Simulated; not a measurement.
**Si2GeN: one candidate of a structure search**

Aim: relax a trial structure of Si2GeN and see where it ends.

Computed with an electronic-structure code (DFT PBE, scalar-relativistic, plane waves, PAW, unless a step's input says otherwise).

### Step 1. The system as given

Symmetry: P4/mmm, No. 123, tetragonal system. The conventional cell has a = 3.853 Å, b = 3.853 Å, c = 3.565 Å, α = 90.00°, β = 90.00°, γ = 90.00°. Si (site symmetry mmm) is surrounded by 2 Ge at 1.93 Å. Ge (site symmetry 4/mmm) is surrounded by 4 Si at 1.93 Å. N (site symmetry 4/mmm) has 8 Si at 2.62 Å in its first shell of neighbours.

Structure file:

```xyz
4
Lattice="3.8529 0.0000 0.0000 0.0000 3.8529 0.0000 0.0000 0.0000 3.5655" Properties=species:S:1:pos:R:3 pbc="T T T"
Si    1.9264    0.0000    0.0000
Si    0.0000    1.9264    0.0000
Ge    0.0000    0.0000    0.0000
N     1.9264    1.9264    1.7827
```

The cell is invented: species swapped into a database cell of CaH2Pd (P4/mmm, No. 123), with N on the Ca sites, Si on the H sites and Ge on the Pd sites. Its size is a rough estimate.

### Step 2. A first look at the guess

Contents of input.yaml:

```yaml
crystal:
  lattice:
    - [3.85285962, 0.0, 0.0]
    - [0.0, 3.85285962, 0.0]
    - [0.0, 0.0, 3.56548312]
  atoms:
    - { symbol: Si, position: [0.5, 0.0, 0.0] }
    - { symbol: Si, position: [0.0, 0.5, 0.0] }
    - { symbol: Ge, position: [0.0, 0.0, 0.0] }
    - { symbol: "N", position: [0.5, 0.5, 0.5] }
basis:
  ecutwfc: 420
kpoints:
  mp_grid: { grid: [4, 4, 6] }
hamiltonian:
  xc: pbe
scf:
  occupations: { method: gaussian, width: 0.1 }
  lower_state_search: "off"
output:
  forces: true
  stress: true
  eigenvalues: true
```

Started as:

```
$ dft run input.yaml --threads 1 --pin off --max-ram 2560MiB --backend cpu --events-out ev --progress --plain --runs-dir out
```

Output, cut to the lines that bear on the results:

```text
Warning: RAYON_NUM_THREADS=1 ignored (pool sized by the plan → 1); use --threads N
[...]
Pseudopotentials: kind: paw
Pseudopotential: Si, paw, valence charge 4, recommended cutoff 420 eV (normal), Si.paw
Pseudopotential: Ge, paw, valence charge 14, recommended cutoff 420 eV (normal), Ge.paw
Pseudopotential: N, paw, valence charge 5, recommended cutoff 420 eV (normal), N.paw
Functional definition: PBE
[...]
Crystal: 4 atoms, lattice volume = 52.928 Å³
Basis set: ecut = 420 eV, 1027 PW (Γ), exchange–correlation on 54×54×48 points (8 copies of the dense FFT grid, shifted against one another)
Bands: 18, of which v1, the nominal top of the filled ones, is band 14 counted from 1 (13 counted from 0)
Symmetry: 16 space group operations
Space group: P4/mmm (ITA 123), of the structure as read, at distance tolerance 3.8e-5 Å
k-points: 24 of 96
[...]
SCF iter   1: F=—  HF=-5938.040699 eV  |F-HF|=—  |Δ(HF+E_count)|=         —  Δρ=1.25e-2  dr2=1.79e-1  ethr=1.77e-3  ⟨swp⟩=6.2  Hψ=2414  notcnv=0
[...]
SCF iter   7: F=-5937.998470 eV  HF=-5937.998470 eV  |F-HF|=1.27e-8  |Δ(HF+E_count)|=   3.33e-7  Δρ=8.92e-6  dr2=5.48e-8  ethr=3.70e-10  ⟨swp⟩=5.3  Hψ=2116  notcnv=0
[...]
SCF converged after 7 iterations
Free energy (F): -5937.998470 eV
[...]
E sigma→0 (E₀):  -5937.996335 eV
Entropy (-TS):   -0.004271 eV (-1.068 meV/atom)
Fermi energy:    10.796865 eV
[...]
--- Forces (eV/Å), atoms counted from 1 ---
  atom   1  Si     0.00000000    -0.00000000    -0.00000000
  atom   2  Si     0.00000000     0.00000000     0.00000000
  atom   3  Ge     0.00000000     0.00000000     0.00000000
  atom   4  N      0.00000000    -0.00000000    -0.00000000
[...]
--- Stress (GPa, compression-positive) ---
      103.962954      -0.000000      -0.000000
       -0.000000     103.962954      -0.000000
       -0.000000      -0.000000     -19.579323
  P = ⅓ Tr σ = 62.7822 GPa (627.822 kbar)
--- Band table (eV; the first three rows and the last of 24) ---
  k-point 0: bands = ["-15.5929", "-15.2619", "-15.0647", "-14.9865", "-14.9865", "-5.6561", "-1.0431", "3.4538", "3.4538", "6.2197", "6.4208", "9.5896", "9.5896", "10.2921", "11.4276", "14.2621", "15.0741", "15.1287"]
[...]
```

It took 8.8 s on 1 thread of Intel Xeon at 2.50GHz (Skylake/Cascade Lake), shared host; peak memory 0.34 GiB.

From the probe: pressure 62.8 GPa, largest force 0.00 eV/Å, gap on this mesh none (metal). A cheap, loose relaxation comes first.

### Step 3. A loose first relaxation

input.yaml: that of step 2 with these lines changed.

```diff
@@ -23 +23,6 @@
   eigenvalues: true
+relax:
+  adjacent_minimum: "off"
+  f_tol: 0.04
+  max_steps: 70
+  cell: { stress_tol: 0.4 }
```

Started as:

```
$ dft run input.yaml --threads 1 --pin off --max-ram 2560MiB --backend cpu --events-out ev --progress --plain --runs-dir out
```

Output:

```text
Warning: RAYON_NUM_THREADS=1 ignored (pool sized by the plan → 1); use --threads N
Engine: dft, x86_64-unknown-linux-gnu
[... 5 set-up lines as earlier in the session ...]
  parameter kappa = 0.804
  parameter beta = 0.06672455060314922
  exchange = pbe_x(kappa = kappa, mu = beta*pi^2/3)
  correlation = pbe_c(beta = beta)
Crystal: 4 atoms, lattice volume = 52.928 Å³
Basis set: ecut = 420 eV, 1027 PW (Γ), exchange–correlation on 54×54×48 points (8 copies of the dense FFT grid, shifted against one another)
Bands: 18, of which v1, the nominal top of the filled ones, is band 14 counted from 1 (13 counted from 0)
[... 2 set-up lines as earlier in the session ...]
k-points: 24 of 96
Non-local potential: Si, projectors of the file, l = 0: 2, l = 1: 2, l = 2: 2
Non-local potential: Ge, projectors of the file, l = 0: 2, l = 1: 2, l = 2: 3, l = 3: 1
Non-local potential: N, projectors of the file, l = 0: 2, l = 1: 2, l = 2: 1
PAW form: soft (Blöchl's): semilocal exchange-correlation on the pseudo side does not see the compensation charge
PAW one-centre angular grid: Si, 110 points (default); XC on 64 Gauss nodes
PAW one-centre angular grid: Ge, 590 points (default); XC on 64 Gauss nodes
PAW one-centre angular grid: N, 110 points (default); XC on 64 Gauss nodes
Initial density: superposition of atomic densities (neutral atoms: chi_scale 0, normalization atom), corrected by the library's trained network
Initial wavefunctions: pseudopotential atomic-orbital guess
Functional: x = pbe(κ = 0.804, μ = 0.2195149727645171), c = pbe(β = 0.06672455060314922)
SCF iter   1: F=—  HF=-5938.040700 eV  |F-HF|=—  |Δ(HF+E_count)|=         —  Δρ=1.25e-2  dr2=1.79e-1  ethr=1.77e-3  ⟨swp⟩=6.2  Hψ=2414  notcnv=0
preconditioner: auto → Kerker (q_TF=auto, 2.439 Å⁻¹)  [metal: Δε(μ)=0.102 eV  Ē_g=9.432 eV  σ=0.100 eV  W_gap=0.47  n_scr=18 (ndim 8)  ℏωp=21.0 eV  f_vac=0.000  D(μ)=0.98/eV (n_scr^D=6)]
SCF iter   2: F=—  HF=-5938.015193 eV  |F-HF|=—  |Δ(HF+E_count)|=   2.55e-2  Δρ=6.81e-3  dr2=6.28e-2  ethr=6.63e-4  ⟨swp⟩=1.7  Hψ=655  notcnv=0
preconditioner: auto → Resta (q_TF=auto, 2.439 Å⁻¹)  ε∞=6.0  [insulator: Δε(μ)=0.118 eV  Ē_g=9.426 eV  σ=0.100 eV  W_gap=0.52  n_scr=18 (ndim 8)  ℏωp=21.0 eV  f_vac=0.000  D(μ)=0.83/eV (n_scr^D=4)  ε∞_Penn≈6.0]
SCF iter   3: F=—  HF=-5937.999654 eV  |F-HF|=—  |Δ(HF+E_count)|=   1.55e-2  Δρ=1.84e-3  dr2=1.83e-3  ethr=2.33e-4  ⟨swp⟩=2.6  Hψ=752  notcnv=0
SCF iter   4: F=—  HF=-5937.998641 eV  |F-HF|=—  |Δ(HF+E_count)|=   1.01e-3  Δρ=8.36e-4  dr2=3.51e-4  ethr=6.79e-6  ⟨swp⟩=2.0  Hψ=761  notcnv=0
SCF iter   5: F=—  HF=-5937.998573 eV  |F-HF|=—  |Δ(HF+E_count)|=   6.79e-5  Δρ=2.38e-4  dr2=3.96e-5  ethr=1.30e-6  ⟨swp⟩=2.4  Hψ=698  notcnv=0
SCF iter   6: F=—  HF=-5937.998470 eV  |F-HF|=—  |Δ(HF+E_count)|=   1.03e-4  Δρ=6.32e-5  dr2=2.40e-6  ethr=1.47e-7  ⟨swp⟩=2.3  Hψ=730  notcnv=0
SCF iter   7: F=-5937.998470 eV  HF=-5937.998470 eV  |F-HF|=1.27e-8  |Δ(HF+E_count)|=   3.33e-7  Δρ=8.92e-6  dr2=5.48e-8  ethr=3.70e-10  ⟨swp⟩=5.3  Hψ=2116  notcnv=0
SCF 1 converged in 7 iterations: F = -5937.998470 eV  dr2 = 5.48e-8
relax step   1: F+E_penalty+E_count = -5937.99847042 eV  Δ(F+E_penalty+E_count) = +0.000e0 eV  max|allowed force component| = 3.928e-29 eV/Å  Δτ_max = 0.0000 Å  P = +62.782 GPa  Ω = 52.928 Å³  (7 SCF iters, dr2 threshold 1.00e-7 eV, accepted)
Crystal: 4 atoms, lattice volume = 57.374 Å³
Basis set: ecut = 420 eV, 1091 PW (Γ), exchange–correlation on 54×54×48 points (8 copies of the dense FFT grid, shifted against one another)
Initial density: handed on by an earlier stage of this run
Initial wavefunctions: those handed on with the density
iter 1 solved again at ethr=3.25e-4 eV; its pass at ethr=3.10e-3 eV (dr2=8.79e-2 eV) is discarded
SCF iter   1: F=—  HF=-5940.863176 eV  |F-HF|=—  |Δ(HF+E_count)|=         —  Δρ=1.06e-2  dr2=8.89e-2  ethr=3.25e-4  ⟨swp⟩=1.0  Hψ=2687  notcnv=0
preconditioner: auto → Resta (q_TF=auto, 2.406 Å⁻¹)  ε∞=3.6  [insulator: Δε(μ)=0.143 eV  Ē_g=15.858 eV  σ=0.100 eV  W_gap=0.66  n_scr=18 (ndim 8)  ℏωp=25.5 eV  f_vac=0.000  D(μ)=1.43/eV (n_scr^D=6)  ε∞_Penn≈3.6]
SCF iter   2: F=—  HF=-5940.842744 eV  |F-HF|=—  |Δ(HF+E_count)|=   2.04e-2  Δρ=5.88e-3  dr2=2.48e-2  ethr=3.25e-4  ⟨swp⟩=1.0  Hψ=433  notcnv=0
SCF iter   3: F=—  HF=-5940.835615 eV  |F-HF|=—  |Δ(HF+E_count)|=   7.13e-3  Δρ=1.07e-3  dr2=3.90e-4  ethr=9.20e-5  ⟨swp⟩=2.5  Hψ=719  notcnv=0
SCF iter   4: F=—  HF=-5940.835382 eV  |F-HF|=—  |Δ(HF+E_count)|=   2.33e-4  Δρ=4.49e-4  dr2=1.16e-4  ethr=1.44e-6  ⟨swp⟩=2.0  Hψ=756  notcnv=0
SCF iter   5: F=—  HF=-5940.835369 eV  |F-HF|=—  |Δ(HF+E_count)|=   1.23e-5  Δρ=1.15e-4  dr2=8.04e-6  ethr=4.30e-7  ⟨swp⟩=2.7  Hψ=755  notcnv=0
SCF iter   6: F=-5940.835373 eV  HF=-5940.835373 eV  |F-HF|=1.68e-7  |Δ(HF+E_count)|=   3.54e-6  Δρ=2.24e-5  dr2=3.26e-7  ethr=1.48e-9  ⟨swp⟩=4.3  Hψ=2341  notcnv=0
SCF 2 converged in 6 iterations: F = -5940.835373 eV  dr2 = 3.26e-7
relax step   2: F+E_penalty+E_count = -5940.83537302 eV  Δ(F+E_penalty+E_count) = -2.837e0 eV  max|allowed force component| = 1.760e-30 eV/Å  Δτ_max = 0.0000 Å  P = +35.495 GPa  Ω = 57.374 Å³  energy of the carried Pulay correction = -5.865e-3 eV  (6 SCF iters, dr2 threshold 4.00e-7 eV, accepted)
Crystal: 4 atoms, lattice volume = 60.157 Å³
Basis set: ecut = 420 eV, 1143 PW (Γ), exchange–correlation on 54×54×48 points (8 copies of the dense FFT grid, shifted against one another)
iter 1 solved again at ethr=4.14e-4 eV; its pass at ethr=3.10e-3 eV (dr2=1.12e-1 eV) is discarded
SCF iter   1: F=—  HF=-5942.888311 eV  |F-HF|=—  |Δ(HF+E_count)|=         —  Δρ=1.13e-2  dr2=1.13e-1  ethr=4.14e-4  ⟨swp⟩=1.0  Hψ=2800  notcnv=0
preconditioner: auto → Resta (q_TF=auto, 2.387 Å⁻¹)  ε∞=6.4  [insulator: Δε(μ)=0.195 eV  Ē_g=8.498 eV  σ=0.100 eV  W_gap=0.53  n_scr=18 (ndim 8)  ℏωp=19.7 eV  f_vac=0.000  D(μ)=1.05/eV (n_scr^D=4)  ε∞_Penn≈6.4]
SCF iter   2: F=—  HF=-5942.871470 eV  |F-HF|=—  |Δ(HF+E_count)|=   1.68e-2  Δρ=5.98e-3  dr2=3.23e-2  ethr=4.14e-4  ⟨swp⟩=1.0  Hψ=432  notcnv=0
SCF iter   3: F=—  HF=-5942.864641 eV  |F-HF|=—  |Δ(HF+E_count)|=   6.83e-3  Δρ=9.57e-4  dr2=4.32e-4  ethr=1.20e-4  ⟨swp⟩=2.4  Hψ=644  notcnv=0
SCF iter   4: F=—  HF=-5942.864580 eV  |F-HF|=—  |Δ(HF+E_count)|=   6.15e-5  Δρ=4.28e-4  dr2=9.14e-5  ethr=1.60e-6  ⟨swp⟩=2.0  Hψ=787  notcnv=0
SCF iter   5: F=—  HF=-5942.864770 eV  |F-HF|=—  |Δ(HF+E_count)|=   1.90e-4  Δρ=1.82e-4  dr2=1.78e-5  ethr=3.39e-7  ⟨swp⟩=2.0  Hψ=599  notcnv=0
SCF iter   6: F=—  HF=-5942.864771 eV  |F-HF|=—  |Δ(HF+E_count)|=   8.12e-7  Δρ=4.13e-5  dr2=9.57e-7  ethr=6.60e-8  ⟨swp⟩=2.4  Hψ=737  notcnv=0
SCF iter   7: F=-5942.864771 eV  HF=-5942.864771 eV  |F-HF|=1.60e-9  |Δ(HF+E_count)|=   1.20e-7  Δρ=4.92e-6  dr2=1.53e-8  ethr=1.48e-9  ⟨swp⟩=5.2  Hψ=1982  notcnv=0
SCF 3 converged in 7 iterations: F = -5942.864771 eV  dr2 = 1.53e-8
relax step   3: F+E_penalty+E_count = -5942.86477073 eV  Δ(F+E_penalty+E_count) = -2.029e0 eV  max|allowed force component| = 1.115e-30 eV/Å  Δτ_max = 0.0000 Å  P = +17.033 GPa  Ω = 60.157 Å³  energy of the carried Pulay correction = -9.466e-3 eV  (7 SCF iters, dr2 threshold 4.00e-7 eV, accepted)
[... from here on, the SCF cycles and remarks between the steps are left out ...]
relax step   4: F+E_penalty+E_count = -5943.90645580 eV  Δ(F+E_penalty+E_count) = -1.042e0 eV  max|allowed force component| = 1.034e-30 eV/Å  Δτ_max = 0.0000 Å  P = +7.803 GPa  Ω = 60.692 Å³  energy of the carried Pulay correction = -1.034e-2 eV  (7 SCF iters, dr2 threshold 4.00e-7 eV, accepted)
relax step   5: F+E_penalty+E_count = -5944.47495888 eV  Δ(F+E_penalty+E_count) = -5.685e-1 eV  max|allowed force component| = 1.410e-29 eV/Å  Δτ_max = 0.0000 Å  P = +3.043 GPa  Ω = 59.923 Å³  energy of the carried Pulay correction = -9.659e-3 eV  (7 SCF iters, dr2 threshold 4.00e-7 eV, accepted)
relax step   6: F+E_penalty+E_count = -5944.91034135 eV  Δ(F+E_penalty+E_count) = -4.354e-1 eV  max|allowed force component| = 1.268e-30 eV/Å  Δτ_max = 0.0000 Å  P = +1.521 GPa  Ω = 58.259 Å³  energy of the carried Pulay correction = -7.867e-3 eV  (8 SCF iters, dr2 threshold 4.00e-7 eV, accepted)
relax step   7: F+E_penalty+E_count = -5945.30330684 eV  Δ(F+E_penalty+E_count) = -3.930e-1 eV  max|allowed force component| = 9.639e-30 eV/Å  Δτ_max = 0.0000 Å  P = +1.696 GPa  Ω = 56.098 Å³  energy of the carried Pulay correction = -5.379e-3 eV  (6 SCF iters, dr2 threshold 4.00e-7 eV, accepted)
relax step   8: F+E_penalty+E_count = -5945.31573321 eV  Δ(F+E_penalty+E_count) = -1.243e-2 eV  max|allowed force component| = 2.909e-30 eV/Å  Δτ_max = 0.0000 Å  P = +5.682 GPa  Ω = 54.058 Å³  energy of the carried Pulay correction = -2.948e-3 eV  (6 SCF iters, dr2 threshold 4.00e-7 eV, accepted)
relax step   9: F+E_penalty+E_count = -5945.34663673 eV  Δ(F+E_penalty+E_count) = -3.090e-2 eV  max|allowed force component| = 5.226e-30 eV/Å  Δτ_max = 0.0000 Å  P = -2.498 GPa  Ω = 57.229 Å³  energy of the carried Pulay correction = -7.001e-3 eV  (6 SCF iters, dr2 threshold 4.00e-7 eV, accepted)
relax step  10: F+E_penalty+E_count = -5945.38272239 eV  Δ(F+E_penalty+E_count) = -3.609e-2 eV  max|allowed force component| = 1.134e-30 eV/Å  Δτ_max = 0.0000 Å  P = +0.064 GPa  Ω = 56.300 Å³  energy of the carried Pulay correction = -5.769e-3 eV  (6 SCF iters, dr2 threshold 4.00e-7 eV, accepted)
relax step  11: F+E_penalty+E_count = -5945.38295542 eV  Δ(F+E_penalty+E_count) = -2.330e-4 eV  max|allowed force component| = 1.085e-30 eV/Å  Δτ_max = 0.0000 Å  P = -0.017 GPa  Ω = 56.351 Å³  energy of the carried Pulay correction = -5.826e-3 eV  (6 SCF iters, dr2 threshold 4.00e-7 eV, accepted)
relax step  12: F+E_penalty+E_count = -5945.57881362 eV  Δ(F+E_penalty+E_count) = -1.959e-1 eV  max|allowed force component| = 3.550e-30 eV/Å  Δτ_max = 0.0000 Å  P = +3.493 GPa  Ω = 56.351 Å³  stress off target by 5.14e0 GPa  SCF on the basis re-selected at this cell (its energy is not comparable with the rows above)  (7 SCF iters)
relax step  13: F+E_penalty+E_count = -5945.60778583 eV  Δ(F+E_penalty+E_count) = -2.897e-2 eV  max|allowed force component| = 3.550e-30 eV/Å  Δτ_max = 0.0000 Å  P = +0.789 GPa  Ω = 57.784 Å³  energy of the carried Pulay correction = -1.782e-3 eV  (6 SCF iters, dr2 threshold 4.00e-7 eV, accepted)
relax step  14: F+E_penalty+E_count = -5945.60918062 eV  Δ(F+E_penalty+E_count) = -1.395e-3 eV  max|allowed force component| = 2.046e-30 eV/Å  Δτ_max = 0.0000 Å  P = -0.032 GPa  Ω = 58.265 Å³  energy of the carried Pulay correction = -2.466e-3 eV  (6 SCF iters, dr2 threshold 4.00e-7 eV, accepted)
iter 1 solved again at ethr=5.86e-7 eV; its pass at ethr=3.10e-3 eV (dr2=1.58e-4 eV) is discarded
SCF iter   1: F=—  HF=-5945.610100 eV  |F-HF|=—  |Δ(HF+E_count)|=         —  Δρ=7.51e-4  dr2=1.04e-5  ethr=5.86e-7  ⟨swp⟩=2.5  Hψ=3225  notcnv=0
preconditioner: auto → none  [insulator: Δε(μ)=0.135 eV  Ē_g=15.428 eV  σ=0.100 eV  W_gap=0.54  n_scr=8 (ndim 8)  ℏωp=25.3 eV  f_vac=0.000  D(μ)=1.32/eV (n_scr^D=8)  ε∞_Penn≈3.7]
SCF iter   2: F=—  HF=-5945.611391 eV  |F-HF|=—  |Δ(HF+E_count)|=   1.29e-3  Δρ=3.74e-4  dr2=2.08e-6  ethr=3.85e-8  ⟨swp⟩=2.3  Hψ=601  notcnv=0
SCF iter   3: F=—  HF=-5945.611777 eV  |F-HF|=—  |Δ(HF+E_count)|=   3.86e-4  Δρ=2.58e-5  dr2=1.84e-8  ethr=7.70e-9  ⟨swp⟩=2.2  Hψ=583  notcnv=0
SCF iter   4: F=—  HF=-5945.611779 eV  |F-HF|=—  |Δ(HF+E_count)|=   1.76e-6  Δρ=3.10e-6  dr2=1.42e-9  ethr=6.81e-11  ⟨swp⟩=2.0  Hψ=753  notcnv=0
iter 5 did not close the SCF: its close was put off for the readings that it lacked (scf_convergence_deferred on its scf_iter line)
SCF iter   5: F=-5945.611779 eV  HF=-5945.611779 eV  |F-HF|=4.77e-10  |Δ(HF+E_count)|=   1.40e-8  Δρ=6.63e-7  dr2=1.26e-10  ethr=5.25e-12  ⟨swp⟩=2.0  Hψ=741  notcnv=0
SCF iter   6: F=-5945.611779 eV  HF=-5945.611779 eV  |F-HF|=1.46e-11  |Δ(HF+E_count)|=  5.48e-10  Δρ=2.14e-7  dr2=1.06e-11  ethr=1.00e-12  ⟨swp⟩=1.3  Hψ=1292  notcnv=0
SCF 15 converged in 6 iterations: F = -5945.611779 eV  dr2 = 1.06e-11
relax step  15: F+E_penalty+E_count = -5945.61177885 eV  Δ(F+E_penalty+E_count) = -2.598e-3 eV  max|allowed force component| = 1.701e-30 eV/Å  Δτ_max = 0.0000 Å  P = -0.032 GPa  Ω = 58.265 Å³  stress off target by 1.90e-1 GPa  SCF on the basis re-selected at this cell (its energy is not comparable with the rows above)  (6 SCF iters)
basis re-selected at this cell: Δ(F+E_penalty+E_count) = -2.598e-3 eV, ΔP = +0.000 GPa vs the last step (what re-selecting the basis moved, of the pressure what is left beyond the Pulay correction that the steps carried, after the strain that the cell walked since its last selection, with what the two solves' SCF thresholds leave and, on support functions, any second-order correction that the steps lacked; it is no measure of the basis error at this ecutwfc). This SCF's stress stands 1.90e-1 GPa from its target on what of the cell is left free (relax.cell.stress_tol is 4.00e-1 GPa) and its largest allowed force component is 1.70e-30 eV/Å (relax.f_tol is 4.00e-2 eV/Å): within both
SCF converged after 6 iterations
Free energy (F): -5945.611779 eV
Harris-Foulkes:  -5945.611779 eV  (|F-HF|=1.46e-11)
Internal energy: -5945.605185 eV  (E = F + TS)
E sigma→0 (E₀):  -5945.608482 eV
Entropy (-TS):   -0.006594 eV (-1.648 meV/atom)
Fermi energy:    9.196592 eV
--- Per-component energies (eV) ---
  E_band       = -91.142093
  E_kinetic    = 311.676486
  E_local      = -2820.200622  (includes V_loc(G=0)·N_el)
  E_nonlocal   = 516.762499
  E_hartree    = 1233.038149
  E_xc         = -244.623529
  E_vxc        = -232.529794  (∫ρ·V_xc dr)
  E_paw        = -3169.093162  (= ΣΔE_a)
  E_vpaw       = -332.927336  (= ΣTr[D̂ρ^β])
  E_aug_tail   = 0.000436  (compensation charges beyond the density's cutoff)
  E_ewald      = -1773.165443
  E_smearing   = -0.006594  (= −TS)
  E_closure    = -0.000000  (closes the sum)
  Σ components = -5945.611779   (vs F -5945.611779, Δ=0.00e0)
--- Forces (eV/Å), atoms counted from 1 ---
  atom   1  Si    -0.00000000     0.00000000    -0.00000000
  atom   2  Si     0.00000000    -0.00000000     0.00000000
  atom   3  Ge     0.00000000    -0.00000000     0.00000000
  atom   4  N      0.00000000     0.00000000     0.00000000
  max |Σ_I F_I| component: 2.66e-30 eV/Å
--- Stress (GPa, compression-positive) ---
        0.046516      -0.000000       0.000000
       -0.000000       0.046516      -0.000000
        0.000000      -0.000000      -0.189818
  P = ⅓ Tr σ = -0.0323 GPa (-0.323 kbar)
--- Band table (eV; the first three rows and the last of 24) ---
  k-point 0: bands = ["-15.3742", "-15.2431", "-15.1737", "-15.1107", "-15.1107", "-5.4322", "-2.4877", "1.3978", "2.8720", "2.8720", "5.2499", "6.6769", "6.6769", "10.7170", "12.7143", "14.1497", "14.1497", "16.8589"]
  k-point 1: bands = ["-15.2970", "-15.2380", "-15.1698", "-15.1424", "-15.1424", "-4.9424", "-2.0614", "1.9875", "3.4262", "3.4262", "5.7072", "7.0853", "7.0853", "9.0403", "12.1000", "13.2790", "14.0008", "14.0008"]
  k-point 2: bands = ["-15.2278", "-15.2051", "-15.2051", "-15.1620", "-15.1431", "-3.6660", "-0.8994", "3.7378", "4.9888", "4.9888", "5.4792", "6.8037", "7.9415", "7.9415", "8.7456", "10.4513", "13.1378", "13.1378"]
  k-point 23: bands = ["-15.2366", "-15.2366", "-15.2179", "-15.1585", "-15.0639", "-2.5532", "1.8134", "3.5812", "3.5812", "4.7046", "4.7046", "4.8419", "4.9091", "10.3269", "10.3269", "13.0521", "13.1733", "15.2136"]
--- Relaxed structure (13 steps of the walk, 13 accepted, 2 SCFs on fresh bases) ---
  F+E_penalty+E_count = -5945.61177885 eV   max|allowed force component| = 1.701e-30 eV/Å   (the final SCF, on the basis selected at the relaxed cell)
  cell:  # Å, volume = 58.2653 Å³
    - [4.7581589861782465, 4.7926291938395154e-33, 2.5075612506527803e-33]
    - [3.2115556453563766e-33, 4.7581589861782465, 3.0448017945397954e-33]
    - [2.2634142848913885e-33, 2.817696587185118e-33, 2.573547949465075]
  atoms:
    - { symbol: Si, position: [0.5, 1.2393481331128164e-33, 3.120934968248163e-34] }
    - { symbol: Si, position: [-9.982302941361516e-35, 0.5, -1.5338534802776334e-34] }
    - { symbol: Ge, position: [2.2984604527681297e-34, -8.59094042982263e-34, -1.4627069701498689e-34] }
    - { symbol: N, position: [0.5, 0.5, 0.5] }
```

Wall time 1.9 min (1 thread of Intel Xeon at 2.50GHz (Skylake/Cascade Lake), shared host); peak memory 0.36 GiB.

The steps of the relaxation:

| step | E - E(step 1) (eV/cell) | largest force component (eV/Å) | pressure (GPa) | volume (Å³) |
| --- | --- | --- | --- | --- |
| 1 | 0.0000 | 0.0000 | 62.78 | 52.93 |
| 2 | -2.8369 | 0.0000 | 35.49 | 57.37 |
| 3 | -4.8663 | 0.0000 | 17.03 | 60.16 |
| 4 | -5.9080 | 0.0000 | 7.80 | 60.69 |
| 5 | -6.4765 | 0.0000 | 3.04 | 59.92 |
| 6 | -6.9119 | 0.0000 | 1.52 | 58.26 |
| 7 | -7.3048 | 0.0000 | 1.70 | 56.10 |
| 8 | -7.3173 | 0.0000 | 5.68 | 54.06 |
| 9 | -7.3482 | 0.0000 | -2.50 | 57.23 |
| 10 | -7.3843 | 0.0000 | 0.06 | 56.30 |
| 11 | -7.3845 | 0.0000 | -0.02 | 56.35 |
| 12 | -7.5803 | 0.0000 | 3.49 | 56.35 |
| 13 | -7.6093 | 0.0000 | 0.79 | 57.78 |
| 14 | -7.6107 | 0.0000 | -0.03 | 58.27 |
| 15 | -7.6133 | 0.0000 | -0.03 | 58.27 |

Step 1 is the start. Steps 12, 15 each repeat the geometry before them on a plane-wave basis chosen anew, so the energy can jump there without any move.

|  | before | after | change |
| --- | --- | --- | --- |
| a (Å) | 3.853 | 4.758 | +23.5 % |
| b (Å) | 3.853 | 4.758 | +23.5 % |
| c (Å) | 3.565 | 2.574 | -27.8 % |
| volume (Å³/atom) | 13.23 | 14.57 | +10.1 % |
| shortest distance (Å) | 1.926 | 2.379 | +23.5 % |
| space group (0.01 Å) | P4/mmm | P4/mmm | same |

Forces and stress were held to the start's 16 operations: a distortion of lower symmetry was not tested.

(Part 1 of 2 ends here.)
